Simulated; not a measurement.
# HfS3: element swaps in one structure, part 2 of 2

What happens to the structure of HfS3 under Hf → Zr; Hf → Ta? Each swap replaces an element on all its sites; cell and atoms are relaxed again.

DFT PBEsol, scalar-relativistic, plane waves, PAW. Earlier steps stand in the parts before.

**6. Relaxing cell and atoms (TaS3)**

input.yaml

```yaml
crystal:
  lattice:
    - [4.8074512444, 0.0, -0.0383553721]
    - [0.0, 3.3196077218, 0.0]
    - [-1.1994000358, 0.0, 8.9850258393]
  atoms:
    - { symbol: Ta, position: [0.2924932543, 0.75, 0.6613041163] }
    - { symbol: Ta, position: [0.7075067457, 0.25, 0.3386958837] }
    - { symbol: S, position: [0.907534661, 0.75, 0.1761031412] }
    - { symbol: S, position: [0.092465339, 0.25, 0.8238968588] }
    - { symbol: S, position: [0.2372577546, 0.25, 0.4519676002] }
    - { symbol: S, position: [0.7627422454, 0.75, 0.5480323998] }
    - { symbol: S, position: [0.5785200369, 0.25, 0.8236830356] }
    - { symbol: S, position: [0.4214799631, 0.75, 0.1763169644] }
basis:
  ecutwfc: 420
kpoints:
  mp_grid: { grid: [8, 10, 4] }
hamiltonian:
  xc: pbesol
scf:
  occupations: { method: gaussian, width: 0.1 }
output:
  forces: true
  stress: true
  eigenvalues: true
relax:
  adjacent_minimum: "off"
  f_tol: 0.01
  max_steps: 60
  cell: { stress_tol: 0.1 }
```

On the command line:

```
$ dft run input.yaml --threads 2 --pin off --max-ram 5120MiB --backend cpu --events-out ev --progress --plain --runs-dir out
```

Output:

```text
Warning: RAYON_NUM_THREADS=2 ignored (pool sized by the plan → 2); use --threads N
Engine: dft, aarch64-unknown-linux-gnu
Pseudopotentials: kind: paw
Pseudopotential: Ta, paw, valence charge 13, recommended cutoff 420 eV (normal), Ta.paw
Pseudopotential: S, paw, valence charge 6, recommended cutoff 420 eV (normal), S.paw
Functional definition: PBEsol
  exchange = pbesol_x
  correlation = pbesol_c
Crystal: 8 atoms, lattice volume = 143.238 Å³
Basis set: ecut = 420 eV, 2801 PW (Γ), exchange–correlation on 72×48×128 points (8 copies of the dense FFT grid, shifted against one another)
Bands: 39, of which v1, the nominal top of the filled ones, is band 31 counted from 1 (30 counted from 0)
Symmetry: 4 space group operations
Space group: P21/m (ITA 11), of the structure as read, at distance tolerance 5.2e-5 Å
k-points: 108 of 320
Non-local potential: Ta, projectors of the file, l = 0: 3, l = 1: 2, l = 2: 2, l = 3: 1
Non-local potential: S, projectors of the file, l = 0: 2, l = 1: 2, l = 2: 2
PAW form: soft (Blöchl's): semilocal exchange-correlation on the pseudo side does not see the compensation charge
PAW frozen core: Ta, regenerated for the run's functional, and the local potential with it (the file was generated under x = pbe(κ = 0.804, μ = 0.2195149727645171), c = pbe(β = 0.06672455060314922))
PAW frozen core: S, regenerated for the run's functional, and the local potential with it (the file was generated under x = pbe(κ = 0.804, μ = 0.2195149727645171), c = pbe(β = 0.06672455060314922))
PAW one-centre angular grid: Ta, 590 points (default); XC on 64 Gauss nodes
PAW one-centre angular grid: S, 110 points (default); XC on 64 Gauss nodes
Initial density: superposition of atomic densities (neutral atoms: chi_scale 0, normalization atom), corrected by the library's trained network
Initial wavefunctions: pseudopotential atomic-orbital guess
Functional: x = pbesol(κ = 0.804, μ = 0.12345679012345678), c = pbesol(β = 0.046)
SCF iter   1: F=—  HF=-24929.322841 eV  |F-HF|=—  |Δ(HF+E_count)|=         —  Δρ=9.14e-3  dr2=1.46e-1  ethr=1.77e-3  ⟨swp⟩=5.9  Hψ=18512  notcnv=0
preconditioner: auto → Kerker (q_TF=auto, 2.373 Å⁻¹)  [metal: Δε(μ)=0.012 eV  Ē_g=8.590 eV  σ=0.100 eV  W_gap=0.07  n_scr=36 (ndim 8)  ℏωp=21.0 eV  f_vac=0.002  D(μ)=2.90/eV (n_scr^D=14)]
SCF iter   2: F=—  HF=-24929.300196 eV  |F-HF|=—  |Δ(HF+E_count)|=   2.26e-2  Δρ=4.18e-3  dr2=1.96e-2  ethr=2.35e-4  ⟨swp⟩=1.3  Hψ=5114  notcnv=0  defer=3
SCF iter   3: F=—  HF=-24929.297707 eV  |F-HF|=—  |Δ(HF+E_count)|=   2.49e-3  Δρ=1.64e-3  dr2=4.04e-3  ethr=3.16e-5  ⟨swp⟩=2.3  Hψ=6474  notcnv=0  defer=3
SCF iter   4: F=—  HF=-24929.297248 eV  |F-HF|=—  |Δ(HF+E_count)|=   4.58e-4  Δρ=3.25e-4  dr2=2.87e-4  ethr=6.52e-6  ⟨swp⟩=2.6  Hψ=6493  notcnv=0  defer=3
SCF iter   5: F=—  HF=-24929.297244 eV  |F-HF|=—  |Δ(HF+E_count)|=   4.57e-6  Δρ=9.93e-5  dr2=6.02e-5  ethr=4.63e-7  ⟨swp⟩=2.2  Hψ=6460  notcnv=0  defer=3
SCF iter   6: F=—  HF=-24929.297321 eV  |F-HF|=—  |Δ(HF+E_count)|=   7.73e-5  Δρ=3.66e-5  dr2=1.06e-5  ethr=9.72e-8  ⟨swp⟩=2.5  Hψ=5721  notcnv=0  defer=3
SCF iter   7: F=—  HF=-24929.297321 eV  |F-HF|=—  |Δ(HF+E_count)|=   2.03e-7  Δρ=1.15e-5  dr2=1.09e-6  ethr=1.70e-8  ⟨swp⟩=2.3  Hψ=5278  notcnv=0  defer=3
SCF iter   8: F=-24929.297321 eV  HF=-24929.297321 eV  |F-HF|=4.19e-8  |Δ(HF+E_count)|=   4.68e-8  Δρ=3.59e-6  dr2=7.12e-8  ethr=1.61e-10  ⟨swp⟩=9.2  Hψ=19726  notcnv=0
SCF 1 converged in 8 iterations: F = -24929.297321 eV  dr2 = 7.12e-8
relax step   1: F+E_penalty+E_count = -24929.29732109 eV  Δ(F+E_penalty+E_count) = +0.000e0 eV  max|allowed force component| = 3.952e-1 eV/Å  Δτ_max = 0.0000 Å  P = +0.251 GPa  Ω = 143.238 Å³  (8 SCF iters, dr2 threshold 1.00e-7 eV, accepted)
Crystal: 8 atoms, lattice volume = 143.079 Å³
Basis set: ecut = 420 eV, 2795 PW (Γ), exchange–correlation on 72×48×128 points (8 copies of the dense FFT grid, shifted against one another)
Initial density: handed on by an earlier stage of this run
Initial wavefunctions: those handed on with the density
iter 1 solved again at ethr=9.75e-5 eV; its pass at ethr=3.10e-3 eV (dr2=6.04e-2 eV) is discarded
SCF iter   1: F=—  HF=-24929.349307 eV  |F-HF|=—  |Δ(HF+E_count)|=         —  Δρ=3.50e-3  dr2=5.94e-2  ethr=9.75e-5  ⟨swp⟩=1.1  Hψ=21765  notcnv=0
preconditioner: auto → Kerker (q_TF=auto, 2.373 Å⁻¹)  [metal: Δε(μ)=0.007 eV  Ē_g=8.641 eV  σ=0.100 eV  W_gap=0.04  n_scr=36 (ndim 8)  ℏωp=21.1 eV  f_vac=0.001  D(μ)=2.39/eV (n_scr^D=10)]
SCF iter   2: F=—  HF=-24929.343406 eV  |F-HF|=—  |Δ(HF+E_count)|=   5.90e-3  Δρ=1.45e-3  dr2=8.09e-3  ethr=9.58e-5  ⟨swp⟩=1.1  Hψ=4224  notcnv=0
SCF iter   3: F=—  HF=-24929.342305 eV  |F-HF|=—  |Δ(HF+E_count)|=   1.10e-3  Δρ=6.22e-4  dr2=2.72e-3  ethr=1.30e-5  ⟨swp⟩=1.8  Hψ=4618  notcnv=0
SCF iter   4: F=—  HF=-24929.341936 eV  |F-HF|=—  |Δ(HF+E_count)|=   3.69e-4  Δρ=2.24e-4  dr2=2.56e-4  ethr=4.39e-6  ⟨swp⟩=2.2  Hψ=5415  notcnv=0
SCF iter   5: F=—  HF=-24929.341931 eV  |F-HF|=—  |Δ(HF+E_count)|=   4.51e-6  Δρ=1.11e-4  dr2=8.68e-5  ethr=4.12e-7  ⟨swp⟩=2.1  Hψ=6042  notcnv=0
SCF iter   6: F=—  HF=-24929.341924 eV  |F-HF|=—  |Δ(HF+E_count)|=   6.91e-6  Δρ=2.85e-5  dr2=3.80e-6  ethr=1.40e-7  ⟨swp⟩=2.6  Hψ=5765  notcnv=0
SCF iter   7: F=-24929.341924 eV  HF=-24929.341924 eV  |F-HF|=2.32e-7  |Δ(HF+E_count)|=   3.21e-7  Δρ=1.11e-5  dr2=3.61e-7  ethr=1.29e-9  ⟨swp⟩=7.4  Hψ=19005  notcnv=0
SCF 2 converged in 7 iterations: F = -24929.341924 eV  dr2 = 3.61e-7
relax step   2: F+E_penalty+E_count = -24929.34192420 eV  Δ(F+E_penalty+E_count) = -4.460e-2 eV  max|allowed force component| = 2.062e-1 eV/Å  Δτ_max = 0.0198 Å  P = +0.947 GPa  Ω = 143.079 Å³  energy of the carried Pulay correction = +2.148e-5 eV  (7 SCF iters, dr2 threshold 8.00e-7 eV, accepted)
Crystal: 8 atoms, lattice volume = 142.315 Å³
iter 1 solved again at ethr=1.61e-4 eV; its pass at ethr=3.10e-3 eV (dr2=1.00e-1 eV) is discarded
SCF iter   1: F=—  HF=-24929.379956 eV  |F-HF|=—  |Δ(HF+E_count)|=         —  Δρ=6.18e-3  dr2=9.87e-2  ethr=1.61e-4  ⟨swp⟩=1.1  Hψ=21918  notcnv=0
preconditioner: auto → Kerker (q_TF=auto, 2.375 Å⁻¹)  [metal: Δε(μ)=0.032 eV  Ē_g=8.558 eV  σ=0.100 eV  W_gap=0.17  n_scr=32 (ndim 8)  ℏωp=21.1 eV  f_vac=0.000  D(μ)=1.12/eV (n_scr^D=2)]
SCF iter   2: F=—  HF=-24929.367483 eV  |F-HF|=—  |Δ(HF+E_count)|=   1.25e-2  Δρ=2.94e-3  dr2=2.20e-2  ethr=1.59e-4  ⟨swp⟩=1.0  Hψ=4213  notcnv=0
SCF iter   3: F=—  HF=-24929.363491 eV  |F-HF|=—  |Δ(HF+E_count)|=   3.99e-3  Δρ=6.96e-4  dr2=3.17e-3  ethr=3.55e-5  ⟨swp⟩=2.3  Hψ=6030  notcnv=0
SCF iter   4: F=—  HF=-24929.363062 eV  |F-HF|=—  |Δ(HF+E_count)|=   4.28e-4  Δρ=2.73e-4  dr2=3.72e-4  ethr=5.12e-6  ⟨swp⟩=1.6  Hψ=4680  notcnv=0
SCF iter   5: F=—  HF=-24929.363111 eV  |F-HF|=—  |Δ(HF+E_count)|=   4.88e-5  Δρ=1.02e-4  dr2=3.57e-5  ethr=6.01e-7  ⟨swp⟩=2.2  Hψ=5869  notcnv=0
SCF iter   6: F=—  HF=-24929.363108 eV  |F-HF|=—  |Δ(HF+E_count)|=   2.60e-6  Δρ=2.59e-5  dr2=4.00e-6  ethr=5.76e-8  ⟨swp⟩=2.4  Hψ=6306  notcnv=0
SCF iter   7: F=-24929.363108 eV  HF=-24929.363108 eV  |F-HF|=1.44e-7  |Δ(HF+E_count)|=   9.50e-9  Δρ=8.67e-6  dr2=3.64e-7  ethr=1.29e-9  ⟨swp⟩=6.8  Hψ=17871  notcnv=0
SCF 3 converged in 7 iterations: F = -24929.363108 eV  dr2 = 3.64e-7
relax step   3: F+E_penalty+E_count = -24929.36310831 eV  Δ(F+E_penalty+E_count) = -2.118e-2 eV  max|allowed force component| = 2.270e-1 eV/Å  Δτ_max = 0.0590 Å  P = -0.190 GPa  Ω = 142.315 Å³  energy of the carried Pulay correction = +1.252e-4 eV  (7 SCF iters, dr2 threshold 8.00e-7 eV, accepted)
[... 10 lines left out ...]
relax step   4: F+E_penalty+E_count = -24929.37030296 eV  Δ(F+E_penalty+E_count) = -7.195e-3 eV  max|allowed force component| = 1.049e-1 eV/Å  Δτ_max = 0.0191 Å  P = +0.022 GPa  Ω = 142.506 Å³  energy of the carried Pulay correction = +9.916e-5 eV  (6 SCF iters, dr2 threshold 8.00e-7 eV, accepted)
[... 10 lines left out ...]
relax step   5: F+E_penalty+E_count = -24929.37183128 eV  Δ(F+E_penalty+E_count) = -1.528e-3 eV  max|allowed force component| = 5.986e-2 eV/Å  Δτ_max = 0.0337 Å  P = +0.110 GPa  Ω = 142.481 Å³  energy of the carried Pulay correction = +1.027e-4 eV  (6 SCF iters, dr2 threshold 6.88e-7 eV, accepted)
[... 10 lines left out ...]
relax step   6: F+E_penalty+E_count = -24929.37278461 eV  Δ(F+E_penalty+E_count) = -9.533e-4 eV  max|allowed force component| = 1.076e-2 eV/Å  Δτ_max = 0.0083 Å  P = +0.005 GPa  Ω = 142.497 Å³  energy of the carried Pulay correction = +1.005e-4 eV  (5 SCF iters, dr2 threshold 2.24e-7 eV, accepted)
[... 12 lines left out ...]
relax step   7: F+E_penalty+E_count = -24929.37291280 eV  Δ(F+E_penalty+E_count) = -1.282e-4 eV  max|allowed force component| = 4.208e-3 eV/Å  Δτ_max = 0.0099 Å  P = -0.003 GPa  Ω = 142.425 Å³  energy of the carried Pulay correction = +1.102e-4 eV  (8 SCF iters, dr2 threshold 7.24e-9 eV, accepted)
Basis set: ecut = 420 eV, 2795 PW (Γ), exchange–correlation on 72×48×120 points (8 copies of the dense FFT grid, shifted against one another)
Initial wavefunctions: pseudopotential atomic-orbital guess (no wavefunctions were taken with the density)
iter 1 solved again at ethr=1.38e-7 eV; its pass at ethr=3.10e-3 eV (dr2=8.53e-5 eV) is discarded
SCF iter   1: F=—  HF=-24929.372901 eV  |F-HF|=—  |Δ(HF+E_count)|=         —  Δρ=1.07e-4  dr2=4.23e-7  ethr=1.38e-7  ⟨swp⟩=3.5  Hψ=29087  notcnv=0
preconditioner: auto → Kerker (q_TF=auto, 2.375 Å⁻¹)  [metal: Δε(μ)=0.007 eV  Ē_g=8.541 eV  σ=0.100 eV  W_gap=0.04  n_scr=32 (ndim 8)  ℏωp=21.1 eV  f_vac=0.000  D(μ)=1.55/eV (n_scr^D=6)]
SCF iter   2: F=—  HF=-24929.372937 eV  |F-HF|=—  |Δ(HF+E_count)|=   3.67e-5  Δρ=5.44e-5  dr2=1.11e-7  ethr=6.83e-10  ⟨swp⟩=2.0  Hψ=6772  notcnv=0
SCF iter   3: F=—  HF=-24929.372947 eV  |F-HF|=—  |Δ(HF+E_count)|=   9.58e-6  Δρ=1.09e-6  dr2=1.22e-9  ethr=1.79e-10  ⟨swp⟩=2.0  Hψ=7347  notcnv=0
SCF iter   4: F=-24929.372947 eV  HF=-24929.372947 eV  |F-HF|=1.82e-11  |Δ(HF+E_count)|=   1.08e-9  Δρ=3.68e-7  dr2=1.11e-10  ethr=1.00e-12  ⟨swp⟩=6.5  Hψ=17151  notcnv=0
SCF 8 converged in 4 iterations: F = -24929.372947 eV  dr2 = 1.11e-10
relax step   8: F+E_penalty+E_count = -24929.37294704 eV  Δ(F+E_penalty+E_count) = -3.424e-5 eV  max|allowed force component| = 4.216e-3 eV/Å  Δτ_max = 0.0000 Å  P = -0.003 GPa  Ω = 142.425 Å³  stress off target by 1.64e-2 GPa  SCF on the basis re-selected at this cell (its energy is not comparable with the rows above)  (4 SCF iters)
basis re-selected at this cell: Δ(F+E_penalty+E_count) = -3.424e-5 eV, ΔP = +0.000 GPa vs the last step (what re-selecting the basis moved, of the pressure what is left beyond the Pulay correction that the steps carried, after the strain that the cell walked since its last selection, with what the two solves' SCF thresholds leave and, on support functions, any second-order correction that the steps lacked; it is no measure of the basis error at this ecutwfc). The dense FFT grid was sized anew with the basis: this SCF ran on 36×24×60 points, the steps before it on 36×24×64, so part of this shift can come from that change (see relax.cell in the input reference). This SCF's stress stands 1.64e-2 GPa from its target on what of the cell is left free (relax.cell.stress_tol is 1.00e-1 GPa) and its largest allowed force component is 4.22e-3 eV/Å (relax.f_tol is 1.00e-2 eV/Å): within both
SCF converged after 4 iterations
Free energy (F): -24929.372947 eV
Harris-Foulkes:  -24929.372947 eV  (|F-HF|=1.82e-11)
Internal energy: -24929.365204 eV  (E = F + TS)
E sigma→0 (E₀):  -24929.369075 eV
Entropy (-TS):   -0.007743 eV (-0.968 meV/atom)
Fermi energy:    10.888173 eV
--- Per-component energies (eV) ---
  E_band       = -331.128702
  E_kinetic    = 1374.106462
  E_local      = -2969.893894  (includes V_loc(G=0)·N_el)
  E_nonlocal   = 206.938381
  E_hartree    = 1126.513261
  E_xc         = -1013.078260
  E_vxc        = -935.046679  (∫ρ·V_xc dr)
  E_paw        = -20049.695927  (= ΣΔE_a)
  E_vpaw       = -260.259610  (= ΣTr[D̂ρ^β])
  E_aug_tail   = 0.000296  (compensation charges beyond the density's cutoff)
  E_ewald      = -3605.054513
  E_core_change = 0.798989  (= ΣΔE_core)
  E_smearing   = -0.007743  (= −TS)
  E_closure    = 0.000000  (closes the sum)
  Σ components = -24929.372947   (vs F -24929.372947, Δ=0.00e0)
--- Forces (eV/Å), atoms counted from 1 ---
  atom   1  Ta     0.00107566     0.00000000     0.00421567
  atom   2  Ta    -0.00107566    -0.00000000    -0.00421567
  atom   3  S      0.00163260     0.00000000     0.00115982
  atom   4  S     -0.00163260    -0.00000000    -0.00115982
  atom   5  S      0.00053020    -0.00000000    -0.00182238
  atom   6  S     -0.00053020     0.00000000     0.00182238
  atom   7  S     -0.00087264     0.00000000    -0.00219202
  atom   8  S      0.00087264    -0.00000000     0.00219202
  max |Σ_I F_I| component: 1.30e-18 eV/Å
--- Stress (GPa, compression-positive) ---
        0.011874       0.000000       0.004162
        0.000000      -0.003708      -0.000000
        0.004162      -0.000000      -0.015811
  P = ⅓ Tr σ = -0.0025 GPa (-0.025 kbar)
--- Band table (eV; the first three rows and the last of 108) ---
  k-point 0: bands = ["-58.2269", "-58.2264", "-24.7870", "-24.7654", "-24.7291", "-24.7177", "-24.6537", "-24.6499", "-5.3032", "-4.4339", "-3.4928", "-2.1545", "-0.6705", "-0.6519", "2.8722", "3.4318", "3.8366", "4.2219", "5.0246", "6.5241", "6.6272", "6.9366", "7.8333", "8.4560", "8.6786", "8.7455", "8.8274", "9.0164", "9.3814", "10.0821", "10.2732", "10.5543", "12.5781", "12.7642", "12.9629", "13.1841", "13.6190", "13.8305", "14.1463"]
  k-point 1: bands = ["-58.2269", "-58.2264", "-24.7870", "-24.7654", "-24.7291", "-24.7177", "-24.6537", "-24.6499", "-5.2500", "-4.5709", "-3.3868", "-2.1570", "-0.6723", "-0.6500", "2.8798", "3.2808", "3.8357", "3.9941", "5.6307", "6.5464", "6.6190", "6.8788", "7.9000", "8.2801", "8.6810", "8.6811", "8.8246", "9.0488", "9.3635", "9.7693", "10.0277", "10.9577", "12.5788", "12.7133", "13.0220", "13.1378", "13.6307", "13.8471", "14.1339"]
  k-point 2: bands = ["-58.2269", "-58.2264", "-24.7869", "-24.7655", "-24.7291", "-24.7177", "-24.6537", "-24.6499", "-5.1769", "-4.7124", "-3.2957", "-2.1599", "-0.6738", "-0.6485", "2.9030", "3.1050", "3.8371", "3.9150", "6.2079", "6.5762", "6.6134", "6.8177", "7.9140", "7.9644", "8.6352", "8.6836", "8.8217", "9.1192", "9.3011", "9.5713", "9.9719", "11.1170", "12.5700", "12.6944", "13.0615", "13.1004", "13.6375", "13.8750", "14.1274"]
  k-point 107: bands = ["-58.2190", "-58.2190", "-24.8874", "-24.8874", "-24.7391", "-24.7391", "-24.7003", "-24.7003", "-2.9060", "-2.9060", "-2.4778", "-2.4778", "-2.3026", "-2.3026", "3.3942", "3.3942", "5.0388", "5.0388", "5.7268", "5.7268", "6.7415", "6.7415", "6.9564", "6.9564", "7.4846", "7.4846", "7.6794", "7.6794", "8.9158", "8.9158", "9.3953", "9.3953", "12.3560", "12.3560", "12.7714", "12.7714", "13.3525", "13.3525", "14.1718"]
--- Relaxed structure (7 steps of the walk, 7 accepted, 1 SCFs on fresh bases) ---
  F+E_penalty+E_count = -24929.37294704 eV   max|allowed force component| = 4.216e-3 eV/Å   (the final SCF, on the basis selected at the relaxed cell)
  cell:  # Å, volume = 142.4255 Å³
    - [4.905471395197569, -5.652278553755689e-34, -0.0032139760324601946]
    - [-3.742116292465725e-34, 3.317028940174667, 2.0161606147162274e-33]
    - [-1.1600213279131655, 5.592252523998028e-33, 8.753773719945206]
  atoms:
    - { symbol: Ta, position: [0.289963620608652, 0.7499999999999999, 0.667801818504043] }
    - { symbol: Ta, position: [0.7100363793913483, 0.24999999999999997, 0.332198181495957] }
    - { symbol: S, position: [0.9204701269702145, 0.7499999999999999, 0.17456204517523355] }
    - { symbol: S, position: [0.07952987302978554, 0.24999999999999997, 0.8254379548247666] }
    - { symbol: S, position: [0.23876757430138534, 0.24999999999999997, 0.4524935426523393] }
    - { symbol: S, position: [0.7612324256986148, 0.7499999999999999, 0.5475064573476607] }
    - { symbol: S, position: [0.5752918271112957, 0.24999999999999997, 0.8252660692797134] }
    - { symbol: S, position: [0.4247081728887045, 0.7499999999999999, 0.17473393072028715] }
```

Run time: 2.2 min. Hardware: 2 threads of Arm Neoverse V2, shared host; peak memory 0.71 GiB.

Relaxation path:

```csv
step,energy from step 1 (eV/cell),largest force component (eV/Å),pressure (GPa),volume (Å³)
1,0.0000,0.3952,0.25,143.24
2,-0.0446,0.2062,0.95,143.08
3,-0.0658,0.2270,-0.19,142.31
4,-0.0730,0.1049,0.02,142.51
5,-0.0745,0.0599,0.11,142.48
6,-0.0755,0.0108,0.01,142.50
7,-0.0756,0.0042,0.00,142.43
8,-0.0756,0.0042,0.00,142.43
```

Step 1 is the start. Step 8 repeats the geometry before it on a plane-wave basis chosen anew for that cell, so its energy need not be comparable with the rows above.

|  | before | after | change |
| --- | --- | --- | --- |
| a (Å) | 4.808 | 4.905 | +2.0 % |
| b (Å) | 3.320 | 3.317 | -0.1 % |
| c (Å) | 9.065 | 8.830 | -2.6 % |
| β (°) | 98.06 | 97.59 | -0.5 % |
| volume (Å³/atom) | 17.90 | 17.80 | -0.6 % |
| shortest distance (Å) | 2.337 | 2.432 | +4.1 % |
| space group (0.01 Å) | P2_1/m | P2_1/m | same |

The run keeps the 4 symmetry operations of the start, so it could not have lowered the symmetry.

**7. The crystals compared**

Lengths are those of the vectors of the cell that was run:

```csv
swap,formula,volume (Å³/atom),a (Å),b (Å),c (Å),gap (eV),space group,ΔH_f (eV/atom)
none,HfS3,20.25,5.039,3.568,9.079,0.89 i,P2_1/m (11),-1.255
Hf → Zr,ZrS3,20.62,5.079,3.601,9.091,0.92 i,P2_1/m (11),-1.295
Hf → Ta,TaS3,17.80,4.905,3.317,8.830,metal,P2_1/m (11),-0.878
```

Lengths are those of the computed cell. Gaps are Kohn-Sham gaps over the whole zone (d direct, i indirect). ΔH_f is taken against the elements in their standard states, computed with the same functional; temperature and zero-point motion are left out.

**8. Outcome**

What follows sums up all 2 parts.

| quantity | value |
| --- | --- |
| Hf → Zr (ZrS3) | 20.62 Å³/atom, gap 0.92 eV, ΔH_f -1.30 eV/atom |
| Hf → Ta (TaS3) | 17.80 Å³/atom, gap none (metal), ΔH_f -0.88 eV/atom |

The volume per atom runs from -12.1 % (TaS3) to +1.9 % (ZrS3) against the relaxed parent. The start has a gap, but TaS3 comes out metallic at this semilocal level, which can close small gaps. ZrS3 has the lowest formation energy in this structure (-1.30 eV/atom). A negative value alone does not show stability: other structures and competing compounds were not computed. These runs have no spin-orbit coupling; with Hf, Ta it would split and shift bands. Layers here are held mostly by dispersion, which this level lacks, so their spacing and the stiffness across them are unreliable there.
